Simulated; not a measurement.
# Al2Cu: properties at the relaxed cell, part 2 of 4

This session takes Al2Cu and sets out to relax it again with other functionals.

DFT PBE, scalar-relativistic, plane waves, PAW. The steps go on from the part before. Steps at another level of theory say so in their titles or inputs.

## 3. The cell under PBE+D3(BJ)

Input file input.yaml:

```yaml
crystal:
  lattice:
    - [-2.0446280084, 2.0446280084, 2.8912313631]
    - [2.0446280084, -2.0446280084, 2.8912313631]
    - [2.0446280084, 2.0446280084, -2.8912313631]
  atoms:
    - { symbol: Al, position: [0.75, 0.25, 0.5] }
    - { symbol: Al, position: [0.25, 0.75, 0.5] }
    - { symbol: Cu, position: [0.5, 0.5, 0.0] }
basis:
  ecutwfc: 420
kpoints:
  mp_grid: { grid: [14, 14, 14] }
hamiltonian:
  xc: pbe
  dispersion: d3bj
scf:
  occupations: { method: gaussian, width: 0.1 }
output:
  forces: true
  stress: true
  eigenvalues: true
relax:
  adjacent_minimum: "off"
  f_tol: 0.005
  max_steps: 50
  cell: { stress_tol: 0.05 }
```

Started as:

```sh
> dft run input.yaml --threads 1 --pin off --max-ram 2560MiB --backend cpu --events-out ev --progress --plain --runs-dir out
```

Output:

```text
Warning: RAYON_NUM_THREADS=1 ignored (pool sized by the plan → 1); use --threads N
Engine: dft, x86_64-unknown-linux-gnu
Pseudopotentials: kind: paw
Pseudopotential: Al, paw, valence charge 3, recommended cutoff 420 eV (normal), Al.paw
Pseudopotential: Cu, paw, valence charge 19, recommended cutoff 420 eV (normal), Cu.paw
Functional definition: PBE
  parameter kappa = 0.804
  parameter beta = 0.06672455060314922
  exchange = pbe_x(kappa = kappa, mu = beta*pi^2/3)
  correlation = pbe_c(beta = beta)
Crystal: 3 atoms, lattice volume = 48.347 Å³
Basis set: ecut = 420 eV, 941 PW (Γ), exchange–correlation on 60×60×60 points (8 copies of the dense FFT grid, shifted against one another)
Bands: 17, of which v1, the nominal top of the filled ones, is band 13 counted from 1 (12 counted from 0)
Symmetry: 16 space group operations
Space group: I4/mmm (ITA 139), of the structure as read, at distance tolerance 3.6e-5 Å
k-points: 244 of 2744
Non-local potential: Al, projectors of the file, l = 0: 2, l = 1: 2, l = 2: 1
Non-local potential: Cu, projectors of the file, l = 0: 3, l = 1: 2, l = 2: 3, l = 3: 1
PAW form: soft (Blöchl's): semilocal exchange-correlation on the pseudo side does not see the compensation charge
PAW one-centre angular grid: Al, 110 points (default); XC on 64 Gauss nodes
PAW one-centre angular grid: Cu, 590 points (default); XC on 64 Gauss nodes
Initial density: superposition of atomic densities (neutral atoms: chi_scale 0, normalization atom), corrected by the library's trained network
Initial wavefunctions: pseudopotential atomic-orbital guess
Functional: x = pbe(κ = 0.804, μ = 0.2195149727645171), c = pbe(β = 0.06672455060314922)
SCF iter   1: F=—  HF=-7701.851176 eV  |F-HF|=—  |Δ(HF+E_count)|=         —  Δρ=1.34e-3  dr2=7.25e-4  ethr=1.77e-3  ⟨swp⟩=5.2  Hψ=20803  notcnv=0
preconditioner: auto → Kerker (q_TF=auto, 2.444 Å⁻¹)  [metal: Δε(μ)=0.028 eV  Ē_g=8.284 eV  σ=0.100 eV  W_gap=0.16  n_scr=14 (ndim 8)  ℏωp=22.0 eV  f_vac=0.002  D(μ)=1.05/eV (n_scr^D=8)]
SCF iter   2: F=—  HF=-7701.851467 eV  |F-HF|=—  |Δ(HF+E_count)|=   2.91e-4  Δρ=8.41e-4  dr2=4.02e-4  ethr=2.90e-6  ⟨swp⟩=2.3  Hψ=7878  notcnv=0
SCF iter   3: F=—  HF=-7701.851703 eV  |F-HF|=—  |Δ(HF+E_count)|=   2.36e-4  Δρ=5.97e-4  dr2=1.64e-4  ethr=1.61e-6  ⟨swp⟩=2.5  Hψ=6014  notcnv=0
SCF iter   4: F=—  HF=-7701.851782 eV  |F-HF|=—  |Δ(HF+E_count)|=   7.98e-5  Δρ=1.44e-4  dr2=1.31e-5  ethr=6.57e-7  ⟨swp⟩=2.1  Hψ=6021  notcnv=0
SCF iter   5: F=—  HF=-7701.851792 eV  |F-HF|=—  |Δ(HF+E_count)|=   1.01e-5  Δρ=6.20e-5  dr2=1.41e-6  ethr=5.25e-8  ⟨swp⟩=2.0  Hψ=6139  notcnv=0
SCF iter   6: F=-7701.851792 eV  HF=-7701.851792 eV  |F-HF|=9.60e-8  |Δ(HF+E_count)|=   2.84e-7  Δρ=1.47e-5  dr2=8.81e-8  ethr=4.00e-10  ⟨swp⟩=3.5  Hψ=15919  notcnv=0
SCF 1 converged in 6 iterations: F = -7701.851792 eV  dr2 = 8.81e-8
relax step   1: F+E_penalty+E_count = -7701.85179208 eV  Δ(F+E_penalty+E_count) = +0.000e0 eV  max|allowed force component| = 6.939e-18 eV/Å  Δτ_max = 0.0000 Å  P = -3.885 GPa  Ω = 48.347 Å³  (6 SCF iters, dr2 threshold 1.00e-7 eV, accepted)
Crystal: 3 atoms, lattice volume = 46.974 Å³
Initial density: handed on by an earlier stage of this run
Initial wavefunctions: those handed on with the density
iter 1 solved again at ethr=1.58e-4 eV; its pass at ethr=3.10e-3 eV (dr2=3.96e-2 eV) is discarded
SCF iter   1: F=—  HF=-7701.880638 eV  |F-HF|=—  |Δ(HF+E_count)|=         —  Δρ=1.06e-2  dr2=3.95e-2  ethr=1.58e-4  ⟨swp⟩=1.0  Hψ=23381  notcnv=0
preconditioner: auto → Kerker (q_TF=auto, 2.456 Å⁻¹)  [metal: Δε(μ)=0.049 eV  Ē_g=8.386 eV  σ=0.100 eV  W_gap=0.27  n_scr=14 (ndim 8)  ℏωp=22.3 eV  f_vac=0.000  D(μ)=1.01/eV (n_scr^D=8)]
SCF iter   2: F=—  HF=-7701.875043 eV  |F-HF|=—  |Δ(HF+E_count)|=   5.60e-3  Δρ=1.47e-3  dr2=1.25e-3  ethr=1.58e-4  ⟨swp⟩=2.1  Hψ=6064  notcnv=0
SCF iter   3: F=—  HF=-7701.874299 eV  |F-HF|=—  |Δ(HF+E_count)|=   7.43e-4  Δρ=1.39e-3  dr2=1.07e-3  ethr=5.01e-6  ⟨swp⟩=2.2  Hψ=6149  notcnv=0
SCF iter   4: F=—  HF=-7701.874136 eV  |F-HF|=—  |Δ(HF+E_count)|=   1.63e-4  Δρ=2.92e-4  dr2=2.44e-5  ethr=4.27e-6  ⟨swp⟩=2.5  Hψ=5701  notcnv=0
SCF iter   5: F=—  HF=-7701.874183 eV  |F-HF|=—  |Δ(HF+E_count)|=   4.67e-5  Δρ=4.78e-5  dr2=1.44e-6  ethr=9.76e-8  ⟨swp⟩=2.0  Hψ=7093  notcnv=0
SCF iter   6: F=—  HF=-7701.874184 eV  |F-HF|=—  |Δ(HF+E_count)|=   7.95e-7  Δρ=2.06e-5  dr2=3.44e-7  ethr=1.20e-9  ⟨swp⟩=5.1  Hψ=17796  notcnv=0
SCF iter   7: F=-7701.874184 eV  HF=-7701.874184 eV  |F-HF|=1.14e-8  |Δ(HF+E_count)|=   1.49e-7  Δρ=7.79e-6  dr2=3.63e-8  ethr=1.20e-9  ⟨swp⟩=5.0  Hψ=16603  notcnv=0
SCF 2 converged in 7 iterations: F = -7701.874184 eV  dr2 = 3.63e-8
relax step   2: F+E_penalty+E_count = -7701.87418395 eV  Δ(F+E_penalty+E_count) = -2.239e-2 eV  max|allowed force component| = 1.850e-17 eV/Å  Δτ_max = 0.0000 Å  P = -1.137 GPa  Ω = 46.974 Å³  energy of the carried Pulay correction = +5.452e-4 eV  (7 SCF iters, dr2 threshold 3.00e-7 eV, accepted)
Crystal: 3 atoms, lattice volume = 46.427 Å³
Basis set: ecut = 420 eV, 893 PW (Γ), exchange–correlation on 60×60×60 points (8 copies of the dense FFT grid, shifted against one another)
iter 1 solved again at ethr=2.60e-5 eV; its pass at ethr=3.10e-3 eV (dr2=6.50e-3 eV) is discarded
SCF iter   1: F=—  HF=-7701.877289 eV  |F-HF|=—  |Δ(HF+E_count)|=         —  Δρ=4.29e-3  dr2=6.43e-3  ethr=2.60e-5  ⟨swp⟩=1.0  Hψ=21128  notcnv=0
preconditioner: auto → Kerker (q_TF=auto, 2.461 Å⁻¹)  [metal: Δε(μ)=0.055 eV  Ē_g=8.509 eV  σ=0.100 eV  W_gap=0.30  n_scr=14 (ndim 8)  ℏωp=22.5 eV  f_vac=0.000  D(μ)=1.00/eV (n_scr^D=8)]
SCF iter   2: F=—  HF=-7701.876357 eV  |F-HF|=—  |Δ(HF+E_count)|=   9.31e-4  Δρ=5.92e-4  dr2=1.91e-4  ethr=2.57e-5  ⟨swp⟩=2.2  Hψ=5267  notcnv=0
SCF iter   3: F=—  HF=-7701.876244 eV  |F-HF|=—  |Δ(HF+E_count)|=   1.13e-4  Δρ=5.62e-4  dr2=1.72e-4  ethr=7.65e-7  ⟨swp⟩=2.3  Hψ=6553  notcnv=0
SCF iter   4: F=—  HF=-7701.876219 eV  |F-HF|=—  |Δ(HF+E_count)|=   2.57e-5  Δρ=1.25e-4  dr2=4.14e-6  ethr=6.88e-7  ⟨swp⟩=2.3  Hψ=5532  notcnv=0
iter 5 did not close the SCF: its close was put off for the readings that it lacked (scf_convergence_deferred on its scf_iter line)
SCF iter   5: F=-7701.876224 eV  HF=-7701.876224 eV  |F-HF|=1.34e-7  |Δ(HF+E_count)|=   5.75e-6  Δρ=1.94e-5  dr2=2.56e-7  ethr=1.66e-8  ⟨swp⟩=2.0  Hψ=7081  notcnv=0
SCF iter   6: F=-7701.876224 eV  HF=-7701.876224 eV  |F-HF|=1.86e-8  |Δ(HF+E_count)|=   1.47e-7  Δρ=8.44e-6  dr2=6.13e-8  ethr=1.02e-9  ⟨swp⟩=2.4  Hψ=14300  notcnv=0
SCF 3 converged in 6 iterations: F = -7701.876224 eV  dr2 = 6.13e-8
relax step   3: F+E_penalty+E_count = -7701.87622446 eV  Δ(F+E_penalty+E_count) = -2.041e-3 eV  max|allowed force component| = 1.503e-17 eV/Å  Δτ_max = 0.0000 Å  P = +0.083 GPa  Ω = 46.427 Å³  energy of the carried Pulay correction = +7.663e-4 eV  (6 SCF iters, dr2 threshold 3.00e-7 eV, accepted)
Crystal: 3 atoms, lattice volume = 46.464 Å³
iter 1 solved again at ethr=1.19e-7 eV; its pass at ethr=3.10e-3 eV (dr2=2.98e-5 eV) is discarded
SCF iter   1: F=—  HF=-7701.876214 eV  |F-HF|=—  |Δ(HF+E_count)|=         —  Δρ=2.88e-4  dr2=2.92e-5  ethr=1.19e-7  ⟨swp⟩=1.0  Hψ=19223  notcnv=0
preconditioner: auto → Kerker (q_TF=auto, 2.461 Å⁻¹)  [metal: Δε(μ)=0.056 eV  Ē_g=8.540 eV  σ=0.100 eV  W_gap=0.30  n_scr=14 (ndim 8)  ℏωp=22.5 eV  f_vac=0.000  D(μ)=1.00/eV (n_scr^D=8)]
SCF iter   2: F=—  HF=-7701.876227 eV  |F-HF|=—  |Δ(HF+E_count)|=   1.21e-5  Δρ=3.84e-5  dr2=7.59e-7  ethr=1.17e-7  ⟨swp⟩=2.2  Hψ=5206  notcnv=0
SCF iter   3: F=—  HF=-7701.876219 eV  |F-HF|=—  |Δ(HF+E_count)|=   7.60e-6  Δρ=3.64e-5  dr2=7.55e-7  ethr=3.04e-9  ⟨swp⟩=2.3  Hψ=6659  notcnv=0
SCF iter   4: F=—  HF=-7701.876219 eV  |F-HF|=—  |Δ(HF+E_count)|=   1.22e-7  Δρ=8.36e-6  dr2=1.53e-8  ethr=3.02e-9  ⟨swp⟩=2.2  Hψ=5380  notcnv=0
iter 5 did not close the SCF: its close was put off for the readings that it lacked (scf_convergence_deferred on its scf_iter line)
SCF iter   5: F=-7701.876219 eV  HF=-7701.876219 eV  |F-HF|=1.32e-10  |Δ(HF+E_count)|=   2.34e-8  Δρ=9.60e-7  dr2=5.59e-10  ethr=6.12e-11  ⟨swp⟩=2.0  Hψ=7115  notcnv=0
SCF iter   6: F=-7701.876219 eV  HF=-7701.876219 eV  |F-HF|=5.46e-12  |Δ(HF+E_count)|=  3.64e-11  Δρ=2.69e-7  dr2=4.53e-11  ethr=2.23e-12  ⟨swp⟩=1.0  Hψ=11349  notcnv=0
SCF 4 converged in 6 iterations: F = -7701.876219 eV  dr2 = 4.53e-11
relax step   4: F+E_penalty+E_count = -7701.87621882 eV  Δ(F+E_penalty+E_count) = +5.641e-6 eV  max|allowed force component| = 5.782e-18 eV/Å  Δτ_max = 0.0000 Å  P = -0.002 GPa  Ω = 46.464 Å³  energy of the carried Pulay correction = +7.513e-4 eV  (6 SCF iters, dr2 threshold 1.73e-8 eV, accepted)
Basis set: ecut = 420 eV, 893 PW (Γ), exchange–correlation on 54×54×54 points (8 copies of the dense FFT grid, shifted against one another)
Initial wavefunctions: pseudopotential atomic-orbital guess (no wavefunctions were taken with the density)
iter 1 solved again at ethr=3.72e-8 eV; its pass at ethr=3.10e-3 eV (dr2=9.30e-6 eV) is discarded
SCF iter   1: F=—  HF=-7701.875494 eV  |F-HF|=—  |Δ(HF+E_count)|=         —  Δρ=4.99e-5  dr2=1.26e-7  ethr=3.72e-8  ⟨swp⟩=3.1  Hψ=31869  notcnv=0
preconditioner: auto → Kerker (q_TF=auto, 2.461 Å⁻¹)  [metal: Δε(μ)=0.056 eV  Ē_g=8.538 eV  σ=0.100 eV  W_gap=0.31  n_scr=14 (ndim 8)  ℏωp=22.5 eV  f_vac=0.000  D(μ)=1.00/eV (n_scr^D=8)]
SCF iter   2: F=—  HF=-7701.875548 eV  |F-HF|=—  |Δ(HF+E_count)|=   5.38e-5  Δρ=3.24e-5  dr2=2.17e-7  ethr=5.05e-10  ⟨swp⟩=2.0  Hψ=7012  notcnv=0
SCF iter   3: F=—  HF=-7701.875548 eV  |F-HF|=—  |Δ(HF+E_count)|=   1.43e-7  Δρ=1.10e-5  dr2=1.60e-8  ethr=5.05e-10  ⟨swp⟩=2.7  Hψ=6357  notcnv=0
SCF iter   4: F=—  HF=-7701.875548 eV  |F-HF|=—  |Δ(HF+E_count)|=   1.54e-8  Δρ=2.72e-6  dr2=8.80e-10  ethr=6.41e-11  ⟨swp⟩=2.0  Hψ=6038  notcnv=0
SCF iter   5: F=—  HF=-7701.875548 eV  |F-HF|=—  |Δ(HF+E_count)|=   1.49e-9  Δρ=6.15e-7  dr2=3.71e-11  ethr=3.52e-12  ⟨swp⟩=2.8  Hψ=6483  notcnv=0
SCF iter   6: F=-7701.875548 eV  HF=-7701.875548 eV  |F-HF|=1.82e-12  |Δ(HF+E_count)|=  8.19e-11  Δρ=8.99e-8  dr2=9.90e-13  ethr=1.00e-12  ⟨swp⟩=5.0  Hψ=16135  notcnv=0
SCF 5 converged in 6 iterations: F = -7701.875548 eV  dr2 = 9.90e-13
relax step   5: F+E_penalty+E_count = -7701.87554780 eV  Δ(F+E_penalty+E_count) = +6.710e-4 eV  max|allowed force component| = 9.252e-18 eV/Å  Δτ_max = 0.0000 Å  P = -0.014 GPa  Ω = 46.464 Å³  stress off target by 1.40e-2 GPa  SCF on the basis re-selected at this cell (its energy is not comparable with the rows above)  (6 SCF iters)
basis re-selected at this cell: Δ(F+E_penalty+E_count) = +6.710e-4 eV, ΔP = -0.012 GPa vs the last step (what re-selecting the basis moved, of the pressure what is left beyond the Pulay correction that the steps carried, after the strain that the cell walked since its last selection, with what the two solves' SCF thresholds leave and, on support functions, any second-order correction that the steps lacked; it is no measure of the basis error at this ecutwfc). The dense FFT grid was sized anew with the basis: this SCF ran on 27×27×27 points, the steps before it on 30×30×30, so part of this shift can come from that change (see relax.cell in the input reference). This SCF's stress stands 1.40e-2 GPa from its target on what of the cell is left free (relax.cell.stress_tol is 5.00e-2 GPa) and its largest allowed force component is 9.25e-18 eV/Å (relax.f_tol is 5.00e-3 eV/Å): within both
SCF converged after 6 iterations
Free energy (F): -7701.875548 eV
Harris-Foulkes:  -7701.875548 eV  (|F-HF|=1.82e-12)
Internal energy: -7701.870545 eV  (E = F + TS)
E sigma→0 (E₀):  -7701.873046 eV
Entropy (-TS):   -0.005003 eV (-1.668 meV/atom)
Fermi energy:    9.597876 eV
--- Per-component energies (eV) ---
  E_band       = -487.628705
  E_kinetic    = 347.060043
  E_local      = -5866.010550  (includes V_loc(G=0)·N_el)
  E_nonlocal   = 401.098923
  E_hartree    = 2625.692408
  E_xc         = -170.882407
  E_vxc        = -175.994298  (∫ρ·V_xc dr)
  E_paw        = -2589.972645  (= ΣΔE_a)
  E_vpaw       = -445.167915  (= ΣTr[D̂ρ^β])
  E_aug_tail   = 0.000245  (compensation charges beyond the density's cutoff)
  E_ewald      = -2447.694844
  E_disp       = -1.161718  (pairwise vdW)
  E_smearing   = -0.005003  (= −TS)
  E_closure    = 0.000000  (closes the sum)
  Σ components = -7701.875548   (vs F -7701.875548, Δ=0.00e0)
--- Forces (eV/Å), atoms counted from 1 ---
  atom   1  Al    -0.00000000     0.00000000     0.00000000
  atom   2  Al    -0.00000000    -0.00000000     0.00000000
  atom   3  Cu    -0.00000000    -0.00000000     0.00000000
  max |Σ_I F_I| component: 1.04e-17 eV/Å
--- Stress (GPa, compression-positive) ---
       -0.013983       0.000000       0.000000
        0.000000      -0.013983       0.000000
        0.000000       0.000000      -0.013936
  P = ⅓ Tr σ = -0.0140 GPa (-0.140 kbar)
--- Band table (eV; the first three rows and the last of 244) ---
  k-point 0: bands = ["-104.3273", "-61.6711", "-61.6711", "-61.6711", "-0.7837", "4.9739", "4.9739", "4.9739", "5.5530", "5.5530", "12.4927", "12.4927", "12.4927", "12.6036", "12.6036", "12.6036", "14.0686"]
  k-point 1: bands = ["-104.3273", "-61.6711", "-61.6711", "-61.6711", "-0.6908", "4.9453", "4.9883", "4.9883", "5.5358", "5.5613", "11.3737", "11.3737", "12.1292", "12.1592", "13.8515", "13.8515", "14.6866"]
  k-point 2: bands = ["-104.3273", "-61.6711", "-61.6711", "-61.6711", "-0.4130", "4.8648", "5.0325", "5.0325", "5.4845", "5.5846", "10.3380", "10.3380", "11.1820", "11.5018", "13.6069", "15.2526", "15.2526"]
  k-point 243: bands = ["-104.3273", "-61.6712", "-61.6711", "-61.6711", "3.3720", "3.6465", "4.3886", "5.4980", "5.4980", "5.7220", "5.8267", "7.5666", "7.5666", "10.0491", "11.1387", "18.6105", "20.4419"]
--- Relaxed structure (4 steps of the walk, 4 accepted, 1 SCFs on fresh bases) ---
  F+E_penalty+E_count = -7701.87554780 eV   max|allowed force component| = 9.252e-18 eV/Å   (the final SCF, on the basis selected at the relaxed cell)
  cell:  # Å, volume = 46.4642 Å³
    - [-2.0176602897498337, 2.0176602897498337, 2.8534011939530264]
    - [2.0176602897498337, -2.0176602897498337, 2.8534011939530264]
    - [2.0176602897498337, 2.0176602897498337, -2.8534011939530264]
  atoms:
    - { symbol: Al, position: [0.75, 0.24999999999999997, 0.5] }
    - { symbol: Al, position: [0.24999999999999997, 0.75, 0.5] }
    - { symbol: Cu, position: [0.49999999999999994, 0.49999999999999994, 1.9756418667821644e-35] }
```

Run time: 41 s. Hardware: 1 thread of Intel Xeon Platinum 8488C (Sapphire Rapids), shared host; peak memory 0.53 GiB.

Relaxation path:

| step | E - E(step 1) (eV/cell) | largest force component (eV/Å) | pressure (GPa) | volume (Å³) |
| --- | --- | --- | --- | --- |
| 1 | 0.0000 | 0.0000 | -3.89 | 48.35 |
| 2 | -0.0224 | 0.0000 | -1.14 | 46.97 |
| 3 | -0.0244 | 0.0000 | 0.08 | 46.43 |
| 4 | -0.0244 | 0.0000 | 0.00 | 46.46 |
| 5 | -0.0238 | 0.0000 | -0.01 | 46.46 |

Step 1 is the start. Step 5 repeats the geometry before it on a plane-wave basis chosen anew for that cell, so its energy need not be comparable with the rows above.

Lengths and angles in the start's conventional setting:

|  | before | after | change |
| --- | --- | --- | --- |
| a (Å) | 5.783 | 5.707 | -1.3 % |
| b (Å) | 5.783 | 5.707 | -1.3 % |
| c (Å) | 5.782 | 5.707 | -1.3 % |
| volume (Å³/atom) | 16.12 | 15.49 | -3.9 % |
| shortest distance (Å) | 2.504 | 2.471 | -1.3 % |
| space group (0.01 Å) | Fm-3m | Fm-3m | same |

(Continued in part 3 of 4.)
